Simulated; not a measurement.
# CH₇GeN: a spread of methods and bases, part 2 of 2

Gaussian basis; the settings change from run to run. The steps go on from the part before.

## (6) HF/def2-TZVPD

This run has a point charge of 2.00 e beside it.

File in.yaml:

```yaml
crystal:
  periodic: [false, false, false]
  atoms:
    - {symbol: N, position_ang: [-1.382759, 0.339467, -0.552582]}
    - {symbol: C, position_ang: [0.027378, 0.644874, -0.365238]}
    - {symbol: Ge, position_ang: [0.846779, -0.687204, 0.825524]}
    - {symbol: H, position_ang: [-1.501895, -0.547242, -1.025662]}
    - {symbol: H, position_ang: [-1.836099, 1.043183, -1.122535]}
    - {symbol: H, position_ang: [0.619881, 0.706325, -1.289927]}
    - {symbol: H, position_ang: [0.117863, 1.613290, 0.134040]}
    - {symbol: H, position_ang: [0.566733, -2.096815, 0.267027]}
    - {symbol: H, position_ang: [0.253695, -0.587241, 2.239208]}
    - {symbol: H, position_ang: [2.371524, -0.479834, 0.893046]}
basis:
  gaussian: {orbitals: def2-TZVPD, point_charges: [{charge: 2.00, position_ang: [5.058, -0.292, 0.682]}]}
hamiltonian: {xc: {name: HF}}
output: {forces: true}
```

On the command line:

```
dft run in.yaml --threads 2 --pin off --events-out ev --progress --plain --max-ram 4352MiB
```

Log (excerpt; [...] marks lines left out):

```text
Functional definition: HF
  name "HF"
  cite "Fock, Z. Phys. 61, 126 (1930) doi:10.1007/BF01340294"
  parent pbe
[...]
1303 factors; their error is unknown
[...]
a density is far from that of the atoms, so the factors are made again for it
1441 factors; integrals over basis functions are off by at most 1.1e-3 eV
mean field -59099.31844446 eV, -2171.8598938771 hartree, gradient 1.3e-5 eV, S^2 0.000000; 0 other end points of the search recorded, 0 dependent functions left out
[...]
reference -59099.31844446 eV, -2171.8598938771 hartree; 26, 26 occupied and 165, 165 virtual orbitals, 1441 factors
Total energy: -59099.31844446 eV, -2171.8598938771 hartree
Atom 0 at    -1.382759     0.339467    -0.552582 Å, force     2.062506    -0.967483    -0.526344 eV/Å
Atom 1 at     0.027378     0.644874    -0.365238 Å, force    -0.871796     2.009770    -1.110541 eV/Å
Atom 2 at     0.846779    -0.687204     0.825524 Å, force    -3.144938    -1.460066     1.062493 eV/Å
Atom 3 at    -1.501895    -0.547242    -1.025662 Å, force    -0.039252     0.425814     0.350290 eV/Å
Atom 4 at    -1.836099     1.043183    -1.122535 Å, force    -0.158595     0.148590     0.857556 eV/Å
Atom 5 at     0.619881     0.706325    -1.289927 Å, force    -0.045661    -0.429070     0.310356 eV/Å
Atom 6 at     0.117863     1.613290     0.134040 Å, force    -0.093748    -0.239257    -0.383043 eV/Å
Atom 7 at     0.566733    -2.096815     0.267027 Å, force     0.381506     0.179687     0.086324 eV/Å
Atom 8 at     0.253695    -0.587241     2.239208 Å, force     0.315000     0.030699    -0.227413 eV/Å
Atom 9 at     2.371524    -0.479834     0.893046 Å, force     7.246925     0.529984    -1.027132 eV/Å
Dipole moment:    -2.722934     0.250714    -0.718215 e Å
```

Run time: 7 s. Hardware: 2 threads of Intel Xeon Platinum 8488C, shared host; peak memory 0.48 GiB.

Largest force 7.339 eV/Å, dipole 13.58 D.

## (7) PBEsol/6-31G

in.yaml: that of step 6 with these lines changed.

```diff
@@ -14,4 +14,4 @@
 basis:
-  gaussian: {orbitals: def2-TZVPD, point_charges: [{charge: 2.00, position_ang: [5.058, -0.292, 0.682]}]}
-hamiltonian: {xc: {name: HF}}
+  gaussian: {orbitals: 6-31G}
+hamiltonian: {xc: {name: PBEsol}}
 output: {forces: true}
```

Launched as before.

Log (excerpt; [...] marks lines left out):

```text
Functional definition: PBEsol
  name "PBEsol"
  cite "Perdew et al., Phys. Rev. Lett. 100, 136406 (2008) doi:10.1103/PhysRevLett.100.136406"
  cite "Perdew, Burke & Ernzerhof, Phys. Rev. Lett. 77, 3865 (1996) doi:10.1103/PhysRevLett.77.3865"
  parent pbesol
[...]
733 factors; integrals over basis functions are off by at most 4.2e-4 eV
[...]
mean field -59084.10337851 eV, -2171.3007505165 hartree, gradient 3.6e-5 eV, S^2 0.000000; 0 other end points of the search recorded, 0 dependent functions left out
[...]
reference -59084.10341334 eV, -2171.3007517967 hartree; 26, 26 occupied and 35, 35 virtual orbitals, 733 factors
Total energy: -59084.10341334 eV, -2171.3007517967 hartree
Atom 0 at    -1.382759     0.339467    -0.552582 Å, force     0.246538    -0.006423     0.008396 eV/Å
Atom 1 at     0.027378     0.644874    -0.365238 Å, force     0.098638    -0.313319     0.408073 eV/Å
Atom 2 at     0.846779    -0.687204     0.825524 Å, force    -0.140319     0.180464    -0.059415 eV/Å
Atom 3 at    -1.501895    -0.547242    -1.025662 Å, force    -0.208535    -0.800254    -0.086183 eV/Å
Atom 4 at    -1.836099     1.043183    -1.122535 Å, force    -0.545215     0.651110    -0.140109 eV/Å
Atom 5 at     0.619881     0.706325    -1.289927 Å, force     0.381856     0.027112    -0.410432 eV/Å
Atom 6 at     0.117863     1.613290     0.134040 Å, force     0.064797     0.367807     0.231990 eV/Å
Atom 7 at     0.566733    -2.096815     0.267027 Å, force    -0.036940    -0.136121    -0.078217 eV/Å
Atom 8 at     0.253695    -0.587241     2.239208 Å, force    -0.051050     0.015713     0.124402 eV/Å
Atom 9 at     2.371524    -0.479834     0.893046 Å, force     0.190230     0.013910     0.001494 eV/Å
Dipole moment:     0.029894     0.129882    -0.402149 e Å
```

Wall time 1.4 s (2 threads of Intel Xeon Platinum 8488C, shared host).

Largest force 0.861 eV/Å, dipole 2.03 D.

## (8) BHLYP/def2-mTZVPP

in.yaml: that of step 7 with these lines changed.

```diff
@@ -14,4 +14,4 @@
 basis:
-  gaussian: {orbitals: 6-31G}
-hamiltonian: {xc: {name: PBEsol}}
+  gaussian: {orbitals: def2-mTZVPP}
+hamiltonian: {xc: {name: BHLYP}}
 output: {forces: true}
```

Launched as before.

Log (excerpt; [...] marks lines left out):

```text
Functional definition: BHLYP
  name "BHLYP"
  cite "Becke, J. Chem. Phys. 98, 1372 (1993) doi:10.1063/1.464304"
  cite "Becke, Phys. Rev. A 38, 3098 (1988) doi:10.1103/PhysRevA.38.3098"
  cite "Lee, Yang & Parr, Phys. Rev. B 37, 785 (1988) doi:10.1103/PhysRevB.37.785"
[...]
1073 factors; integrals over basis functions are off by at most 1.6e-3 eV
[...]
mean field -59157.48227452 eV, -2173.9973752071 hartree, gradient 2.9e-5 eV, S^2 0.000000; 0 other end points of the search recorded, 0 dependent functions left out
[...]
reference -59157.48243132 eV, -2173.9973809691 hartree; 26, 26 occupied and 88, 88 virtual orbitals, 1073 factors
Total energy: -59157.48243132 eV, -2173.9973809691 hartree
Atom 0 at    -1.382759     0.339467    -0.552582 Å, force    -0.198555    -0.030804    -0.374224 eV/Å
Atom 1 at     0.027378     0.644874    -0.365238 Å, force     0.298154     0.251837    -0.031998 eV/Å
Atom 2 at     0.846779    -0.687204     0.825524 Å, force     0.079693    -0.184717     0.133013 eV/Å
Atom 3 at    -1.501895    -0.547242    -1.025662 Å, force     0.021213     0.318533     0.138006 eV/Å
Atom 4 at    -1.836099     1.043183    -1.122535 Å, force     0.150526    -0.263722     0.174329 eV/Å
Atom 5 at     0.619881     0.706325    -1.289927 Å, force    -0.238450     0.001009     0.213764 eV/Å
Atom 6 at     0.117863     1.613290     0.134040 Å, force    -0.055579    -0.222644    -0.158787 eV/Å
Atom 7 at     0.566733    -2.096815     0.267027 Å, force     0.039149     0.164044     0.072250 eV/Å
Atom 8 at     0.253695    -0.587241     2.239208 Å, force     0.080577    -0.012330    -0.163838 eV/Å
Atom 9 at     2.371524    -0.479834     0.893046 Å, force    -0.176727    -0.021206    -0.002515 eV/Å
Dipole moment:     0.033715     0.101825    -0.299874 e Å
```

Wall time 2.7 s (2 threads of Intel Xeon Platinum 8488C, shared host).

Largest force 0.425 eV/Å, dipole 1.53 D.

## (9) PBE0/def2-TZVPP

This run has D3(BJ) with three-body dispersion, the search for lower states set to light.

in.yaml: that of step 8 with these lines changed.

```diff
@@ -14,4 +14,5 @@
 basis:
-  gaussian: {orbitals: def2-mTZVPP}
-hamiltonian: {xc: {name: BHLYP}}
+  gaussian: {orbitals: def2-TZVPP}
+hamiltonian: {xc: {name: PBE0}, dispersion: d3bjatm}
+scf: {lower_state_search: light}
 output: {forces: true}
```

The command is unchanged.

Log (excerpt; [...] marks lines left out):

```text
Functional definition: PBE0
  name "PBE0"
  cite "Adamo & Barone, J. Chem. Phys. 110, 6158 (1999) doi:10.1063/1.478522"
  cite "Perdew, Burke & Ernzerhof, Phys. Rev. Lett. 77, 3865 (1996) doi:10.1103/PhysRevLett.77.3865"
  parent pbe
[...]
1149 factors; their error is unknown
[...]
mean field -59149.69992701 eV, -2173.7113792109 hartree, gradient 2.5e-5 eV, S^2 0.000000; 0 other end points of the search recorded, 0 dependent functions left out
[...]
reference -59149.69995676 eV, -2173.7113803041 hartree; 26, 26 occupied and 182, 182 virtual orbitals, 1149 factors
Total energy: -59149.84526214 eV, -2173.7167201785 hartree
Atom 0 at    -1.382759     0.339467    -0.552582 Å, force    -0.021077    -0.004598    -0.029948 eV/Å
Atom 1 at     0.027378     0.644874    -0.365238 Å, force     0.020497     0.017438    -0.008917 eV/Å
Atom 2 at     0.846779    -0.687204     0.825524 Å, force     0.004943    -0.001958     0.000201 eV/Å
Atom 3 at    -1.501895    -0.547242    -1.025662 Å, force     0.000868     0.042551     0.012838 eV/Å
Atom 4 at    -1.836099     1.043183    -1.122535 Å, force     0.017407    -0.037786     0.016973 eV/Å
Atom 5 at     0.619881     0.706325    -1.289927 Å, force    -0.015595    -0.002202     0.028166 eV/Å
Atom 6 at     0.117863     1.613290     0.134040 Å, force    -0.000731    -0.021726    -0.012537 eV/Å
Atom 7 at     0.566733    -2.096815     0.267027 Å, force     0.000766     0.010205     0.003352 eV/Å
Atom 8 at     0.253695    -0.587241     2.239208 Å, force     0.003115    -0.000789    -0.009991 eV/Å
Atom 9 at     2.371524    -0.479834     0.893046 Å, force    -0.010192    -0.001136    -0.000138 eV/Å
Dipole moment:     0.001213     0.118032    -0.314130 e Å
```

It took 4.1 s on 2 threads of Intel Xeon Platinum 8488C, shared host; peak memory 0.48 GiB.

Largest force 0.045 eV/Å, dipole 1.61 D.

## (10) RPBE/def2-TZVP

in.yaml: that of step 9 with these lines changed.

```diff
@@ -14,5 +14,3 @@
 basis:
-  gaussian: {orbitals: def2-TZVPP}
-hamiltonian: {xc: {name: PBE0}, dispersion: d3bjatm}
-scf: {lower_state_search: light}
-output: {forces: true}
+  gaussian: {orbitals: def2-TZVP}
+hamiltonian: {xc: {name: RPBE}}
```

Launched as before.

Log:

```text
Functional definition: RPBE
  name "RPBE"
  cite "Hammer, Hansen & Nørskov, Phys. Rev. B 59, 7413 (1999) doi:10.1103/PhysRevB.59.7413"
  cite "Perdew, Burke & Ernzerhof, Phys. Rev. Lett. 77, 3865 (1996) doi:10.1103/PhysRevLett.77.3865"
  parameter kappa = 0.804
  parameter beta = 0.06672455060314922
  exchange = rpbe_x(kappa = kappa, mu = beta*pi^2/3)
  correlation = pbe_c(beta = beta)
1001 factors; their error is unknown
mean field evaluation 1: about -59146.5248 eV, gradient 7.3e1 eV
mean field evaluation 2: about -59072.6955 eV, gradient 1.6e2 eV
mean field evaluation 4: about -59157.0463 eV, gradient 1.2e1 eV
mean field evaluation 8: about -59157.3127 eV, gradient 2.3e-1 eV
mean field evaluation 16: about -59157.2840 eV, gradient 2.4e-4 eV
mean field -59157.28399716 eV, -2173.9900886485 hartree, gradient 8.2e-5 eV, S^2 0.000000; 0 other end points of the search recorded, 0 dependent functions left out
reference -59157.28403663 eV, -2173.9900900990 hartree; 26, 26 occupied and 126, 126 virtual orbitals, 1001 factors
Total energy: -59157.28403663 eV, -2173.9900900990 hartree
```

Wall time 1.6 s (2 threads of Intel Xeon Platinum 8488C, shared host).

## (11) The runs in one table

| level | charge | multiplicity | geometry | functions | energy (eV) | time |
| --- | --- | --- | --- | --- | --- | --- |
| B3LYP5/def2-SVPD | 0 | 1 | shaken, point charge | 134 | -59146.462 | 9 s |
| SPW92/def2-TZVPP | 0 | 1 | relaxed | 208 | -59050.430 | 1.8 s |
| SVWN5/aug-cc-pVTZ | 0 | 1 | relaxed | 312 | -59051.954 | 3.6 s |
| r2SCANh/aug-cc-pVTZ | 0 | 1 | relaxed | 312 | -59158.834 | 57 s |
| HF/def2-TZVPD | 0 | 1 | relaxed, point charge | 191 | -59099.318 | 7 s |
| PBEsol/6-31G | 0 | 1 | relaxed | 61 | -59084.103 | 1.4 s |
| BHLYP/def2-mTZVPP | 0 | 1 | relaxed | 114 | -59157.482 | 2.7 s |
| PBE0/def2-TZVPP | 0 | 1 | relaxed | 208 | -59149.845 | 4.1 s |
| RPBE/def2-TZVP | 0 | 1 | relaxed | 152 | -59157.284 | 1.6 s |

## (12) What came out

This closing draws on all 2 parts.

| quantity | value |
| --- | --- |
| runs | 9 |
| quickest | PBEsol/6-31G, 1.4 s |
| slowest | r2SCANh/aug-cc-pVTZ, 57 s |
| spread of total energies, same state and geometry | 108.4 eV |
| dipole, same state and geometry | 1.53 to 2.03 D |

In words: r2SCANh/aug-cc-pVTZ took 40 times as long as PBEsol/6-31G. The jobs differ in tasks and options as well as level. The totals spread over 108 eV; they can't be compared across methods or bases. At the PBE0-D4/def2-TZVP geometry and in the same state, runs without warnings or point charges leave forces up to 0.86 eV/Å (PBEsol/6-31G). At that geometry and state the dipole changes by 33 % between the lowest and highest value.
